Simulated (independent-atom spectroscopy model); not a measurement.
**LaAsIr: what X-rays and electrons would show**

Aim: from the formula and density of LaAsIr, work out its electron mean free paths, its attenuation of X-rays, its fluorescence spectrum and its core-loss edges.

Method: independent atoms, textbook formulas over atomic cross sections; no chemical shifts or fine structure; level and line energies, yields and scattering factors come from tables; computed with independent-atom spectroscopy model, version 2.

### Step 1. The sample

- formula: LaAsIr
- density: 10.144 g/cm³ (from a DFT-relaxed cell)
- molar mass: 406.04 g/mol
- atoms per volume: 45.1 per nm³

| element | atoms (%) | mass (%) |
| --- | --- | --- |
| La | 33.3 | 34.2 |
| As | 33.3 | 18.5 |
| Ir | 33.3 | 47.3 |

### Step 2. How far electrons travel

Model: electron mean free paths: inelastic by TPP-2M with the stated gap parameter, elastic and transport from Dirac partial-wave cross sections of free atoms, attenuation length as the inelastic path times 1 - 0.738 albedo.

The inputs of this calculation:

```json
{
  "elements": ["La", "As", "Ir"],
  "counts": [1, 1, 1],
  "density": 10.144,
  "electron_energy": [100.0, 300.0, 308.0, 700.0, 1000.0, 2530.0, 3000.0, 10000.0],
  "valence_electrons": 23,
  "tpp_gap_parameter": 0.0
}
```

Units: density in g/cm³, electron_energy in eV, tpp_gap_parameter in eV.

Result record (digits trimmed):

```text
status: converged
inelastic [nm]: [0.47877, 0.75838, 0.77028, 1.3232, 1.7148, 3.5096, 4.0222, 10.859]
elastic [nm]: [0.23161, 0.40749, 0.41321, 0.63324, 0.75934, 1.2449, 1.3675, 2.7992]
transport [nm]: [1.1643, 1.6344, 1.6592, 2.7971, 3.8971, 11.403, 14.145, 76.529]
albedo: [0.29139, 0.31694, 0.31705, 0.32115, 0.30557, 0.23534, 0.2214, 0.12426]
attenuation_length [nm]: [0.37581, 0.58099, 0.59004, 1.0096, 1.3281, 2.9, 3.365, 9.863]
plasmon_energy [eV]: 21.831
```

| energy (eV) | inelastic (nm) | elastic (nm) | transport (nm) | 3 × attenuation length (nm) |
| --- | --- | --- | --- | --- |
| 100.0 | 0.479 | 0.232 | 1.16 | 1.13 |
| 300.0 | 0.758 | 0.407 | 1.63 | 1.74 |
| 308.0 | 0.770 | 0.413 | 1.66 | 1.77 |
| 700.0 | 1.32 | 0.633 | 2.80 | 3.03 |
| 1000 | 1.71 | 0.759 | 3.90 | 3.98 |
| 2530 | 3.51 | 1.24 | 11.4 | 8.70 |
| 3000 | 4.02 | 1.37 | 14.1 | 10.1 |
| 10000 | 10.9 | 2.80 | 76.5 | 29.6 |

### Step 3. Mass attenuation

Model: mass attenuation by the mixture rule over the Elam, Ravel and Sieber tables (photoabsorption, coherent and incoherent scattering); narrow-beam half-value layer.

The inputs of this calculation:

```json
{
  "elements": ["La", "As", "Ir"],
  "counts": [1, 1, 1],
  "density": 10.144,
  "photon_energy": [10, 15, 17.48, 20.0, 59.54, 64.1, 70.2, 140.5, 300, 356]
}
```

Units: density in g/cm³, photon_energy in keV.

Result record (digits trimmed):

```text
status: converged
mass_attenuation [cm^2/g]: [126.5, 113.65, 76.31, 53.734, 5.5596, 4.5808, 3.6124, 1.3556, 0.25516, 0.19069]
half_value_layer [mm]: [0.0054015, 0.0060124, 0.0089543, 0.012717, 0.12291, 0.14917, 0.18915, 0.50406, 2.678, 3.5834]
photo_share [%]: [97.157, 97.911, 97.38, 96.817, 92.034, 91.144, 89.896, 86.709, 59.233, 50.727]
coherent_share [%]: [2.7993, 2.0271, 2.5199, 3.0318, 6.038, 6.5056, 7.1147, 5.7464, 7.6248, 7.3894]
incoherent_share [%]: [0.043676, 0.062052, 0.099946, 0.15109, 1.9277, 2.35, 2.9893, 7.5445, 33.142, 41.884]
```

Linear coefficient and transmission through 1 mm:

| energy (keV) | μ/ρ (cm²/g) | μ (1/cm) | half-value layer (mm) | through 1 mm |
| --- | --- | --- | --- | --- |
| 10.00 | 127 | 1280 | 0.00540 | < 1e-13 |
| 15.00 | 114 | 1150 | 0.00601 | < 1e-13 |
| 17.48 | 76.3 | 774 | 0.00895 | < 1e-13 |
| 20.00 | 53.7 | 545 | 0.0127 | < 1e-13 |
| 59.54 | 5.56 | 56.4 | 0.123 | 0.0036 |
| 64.10 | 4.58 | 46.5 | 0.149 | 0.0096 |
| 70.20 | 3.61 | 36.6 | 0.189 | 0.026 |
| 140.5 | 1.36 | 13.8 | 0.504 | 0.25 |
| 300.0 | 0.255 | 2.59 | 2.68 | 0.77 |
| 356.0 | 0.191 | 1.93 | 3.58 | 0.82 |

### Step 4. XRF spectrum

Model: primary fluorescence of a thick sample under monochromatic X-rays (Sherman equation, cascade cross sections of xraylib); no secondary enhancement or detector response; lines over 1 keV and 0.3 percent, close pairs merged; depth is the 1/e depth of the way in and out.

The inputs of this calculation:

```json
{
  "elements": ["La", "As", "Ir"],
  "counts": [1, 1, 1],
  "density": 10.144,
  "photon_energy": 20.216,
  "incidence_angle": 30,
  "take_off_angle": 60
}
```

Units: density in g/cm³, photon_energy in keV, incidence_angle in degrees, take_off_angle in degrees.

Result record (digits trimmed):

```text
status: converged
line_element: ["Ir", "Ir", "La", "La", "La", "La", "La", "La", "La", "Ir", "Ir", "Ir", "Ir", "Ir", "As", "Ir", "Ir", "Ir", "As", "As", "Ir", "Ir", "Ir"]
line_name: ["Ma1+2", "Mb", "La1+2", "Lb1", "Lb4", "Lb3", "Lb2+15", "Lg1", "Lg2+3", "Ll", "La1+2", "Ln", "Lb4", "Lb6", "Ka1+2", "Lb1", "Lb3", "Lb2+15", "Kb1+3", "Kb2", "Lg1", "Lg2", "Lg3"]
line_energy [keV]: [1.9792, 2.0521, 4.6493, 5.0421, 5.0619, 5.1429, 5.3838, 5.7917, 6.0693, 8.0415, 9.1671, 9.6504, 10.51, 10.525, 10.532, 10.708, 10.868, 10.919, 11.724, 11.864, 12.513, 12.841, 12.924]
line_intensity [% of strongest]: [1.5164, 0.65818, 3.3446, 2.3446, 0.57191, 0.90645, 0.7394, 0.40091, 0.33681, 3.1017, 80.62, 1.3779, 8.3233, 1.1796, 100.0, 59.759, 10.417, 19.18, 13.057, 0.49217, 9.8934, 1.715, 2.2139]
line_depth [um]: [0.42513, 0.43459, 1.4087, 1.6672, 1.6807, 1.7366, 1.9057, 1.7071, 1.6707, 2.7296, 3.4312, 3.726, 4.2356, 4.2444, 4.2482, 4.3496, 4.4402, 4.4689, 3.7905, 3.8624, 3.7344, 3.4889, 3.5242]
```

Spectrum (XRF); heights are relative areas.

```
 Ir Mα1+2 1.979      1.52 
    Ir Mβ 2.052     0.658 
 La Lα1+2 4.649      3.34 #
   La Lβ1 5.042      2.34 #
   La Lβ4 5.062     0.572 
   La Lβ3 5.143     0.906 
La Lβ2+15 5.384     0.739 
   La Lγ1 5.792     0.401 
 La Lγ2+3 6.069     0.337 
    Ir Lℓ 8.041      3.10 #
 Ir Lα1+2 9.167      80.6 ##########################
    Ir Lη 9.650      1.38 
   Ir Lβ4 10.51      8.32 ###
   Ir Lβ6 10.53      1.18 
 As Kα1+2 10.53       100 ################################
   Ir Lβ1 10.71      59.8 ###################
   Ir Lβ3 10.87      10.4 ###
Ir Lβ2+15 10.92      19.2 ######
 As Kβ1+3 11.72      13.1 ####
   As Kβ2 11.86     0.492 
   Ir Lγ1 12.51      9.89 ###
   Ir Lγ2 12.84      1.72 #
   Ir Lγ3 12.92      2.21 #
```
(% of the strongest)

### Step 5. Energy-loss signals

Model: core-loss signal of a thin specimen = atoms x partial cross section (first Born, Dirac-Hartree-Slater continuum), each subshell from its own tabulated edge; single scattering, no white lines; K, p, d and f edges from 35 to 3200 eV, the lower partner alone where a pair is split widely.

The inputs of this calculation:

```json
{
  "elements": ["La", "As", "Ir"],
  "counts": [1, 1, 1],
  "density": 10.144,
  "beam_energy": 80,
  "collection_angle": 10,
  "window": 200
}
```

Units: density in g/cm³, beam_energy in keV, collection_angle in mrad, window in eV.

Result record (digits trimmed):

```text
status: converged
edge_element: ["As", "Ir", "Ir", "La", "As", "La", "Ir", "Ir", "La", "La", "As", "Ir"]
edge_name: ["M45", "O23", "N67", "N45", "M23", "N23", "N45", "N3", "M45", "M3", "L23", "M5"]
edge_energy [eV]: [41.7, 48.0, 60.8, 102.5, 141.2, 196.0, 296.3, 495.8, 836.0, 1128.0, 1323.6, 2040.0]
edge_cross_section [b]: [369900.0, 110310.0, 141210.0, 43722.0, 19751.0, 8581.8, 5371.5, 1324.2, 4561.1, 307.25, 551.13, 144.68]
edge_signal [% of strongest]: [100.0, 29.82, 38.174, 11.82, 5.3396, 2.3201, 1.4522, 0.35798, 1.2331, 0.083063, 0.149, 0.039113]
```

Spectrum (EELS), without widths or background.

```
As M45 41.70       100 ################################
Ir O23 48.00      29.8 ###########################
Ir N67 60.80      38.2 ############################
La N45 102.5      11.8 ########################
As M23 141.2      5.34 #####################
La N23 196.0      2.32 ##################
Ir N45 296.3      1.45 ################
 Ir N3 495.8     0.358 ###########
La M45 836.0      1.23 ################
  La M3 1128    0.0831 #####
 As L23 1324     0.149 ########
  Ir M5 2040    0.0391 ###
```
(bars on a logarithmic scale, % of the strongest)

### Step 6. Summary of results

```
                               quantity                value
              inelastic path at 1000 eV              1.71 nm
               attenuation length there              1.33 nm
           free-electron plasmon energy              21.8 eV
half-value layer at 10.00 and 356.0 keV  0.00540 and 3.58 mm
            strongest fluorescence line  As Kα1+2, 10.53 keV
                     depth of that line              4.25 μm
                    strongest loss edge     As M45, 41.70 eV
```

In words: Three attenuation lengths at 1000 eV make 4.0 nm, the depth that gives 95 % of the signal at normal exit. Above that the inelastic path grows about as energy to the power 0.80. With the gap parameter at zero the paths are too short if the compound is an insulator. Up to 356.0 keV absorption outweighs Compton scattering. In the fluorescence the strongest is As Kα1+2 at 10.53 keV; Ir gives 62 % of the summed signal with 33 % of the atoms. Ir Lα1+2 follows closely at 81 %. Ir Lβ4 and As Kα1+2 lie only 22 eV apart and may overlap. In the loss spectrum the strongest is As M45 at 41.70 eV; As gives 55 % of the summed signal with 33 % of the atoms. As M45 and Ir N67 lie only 19 eV apart and may overlap, as may others. Independent atoms give no chemical shifts, near-edge structure or detector effects.
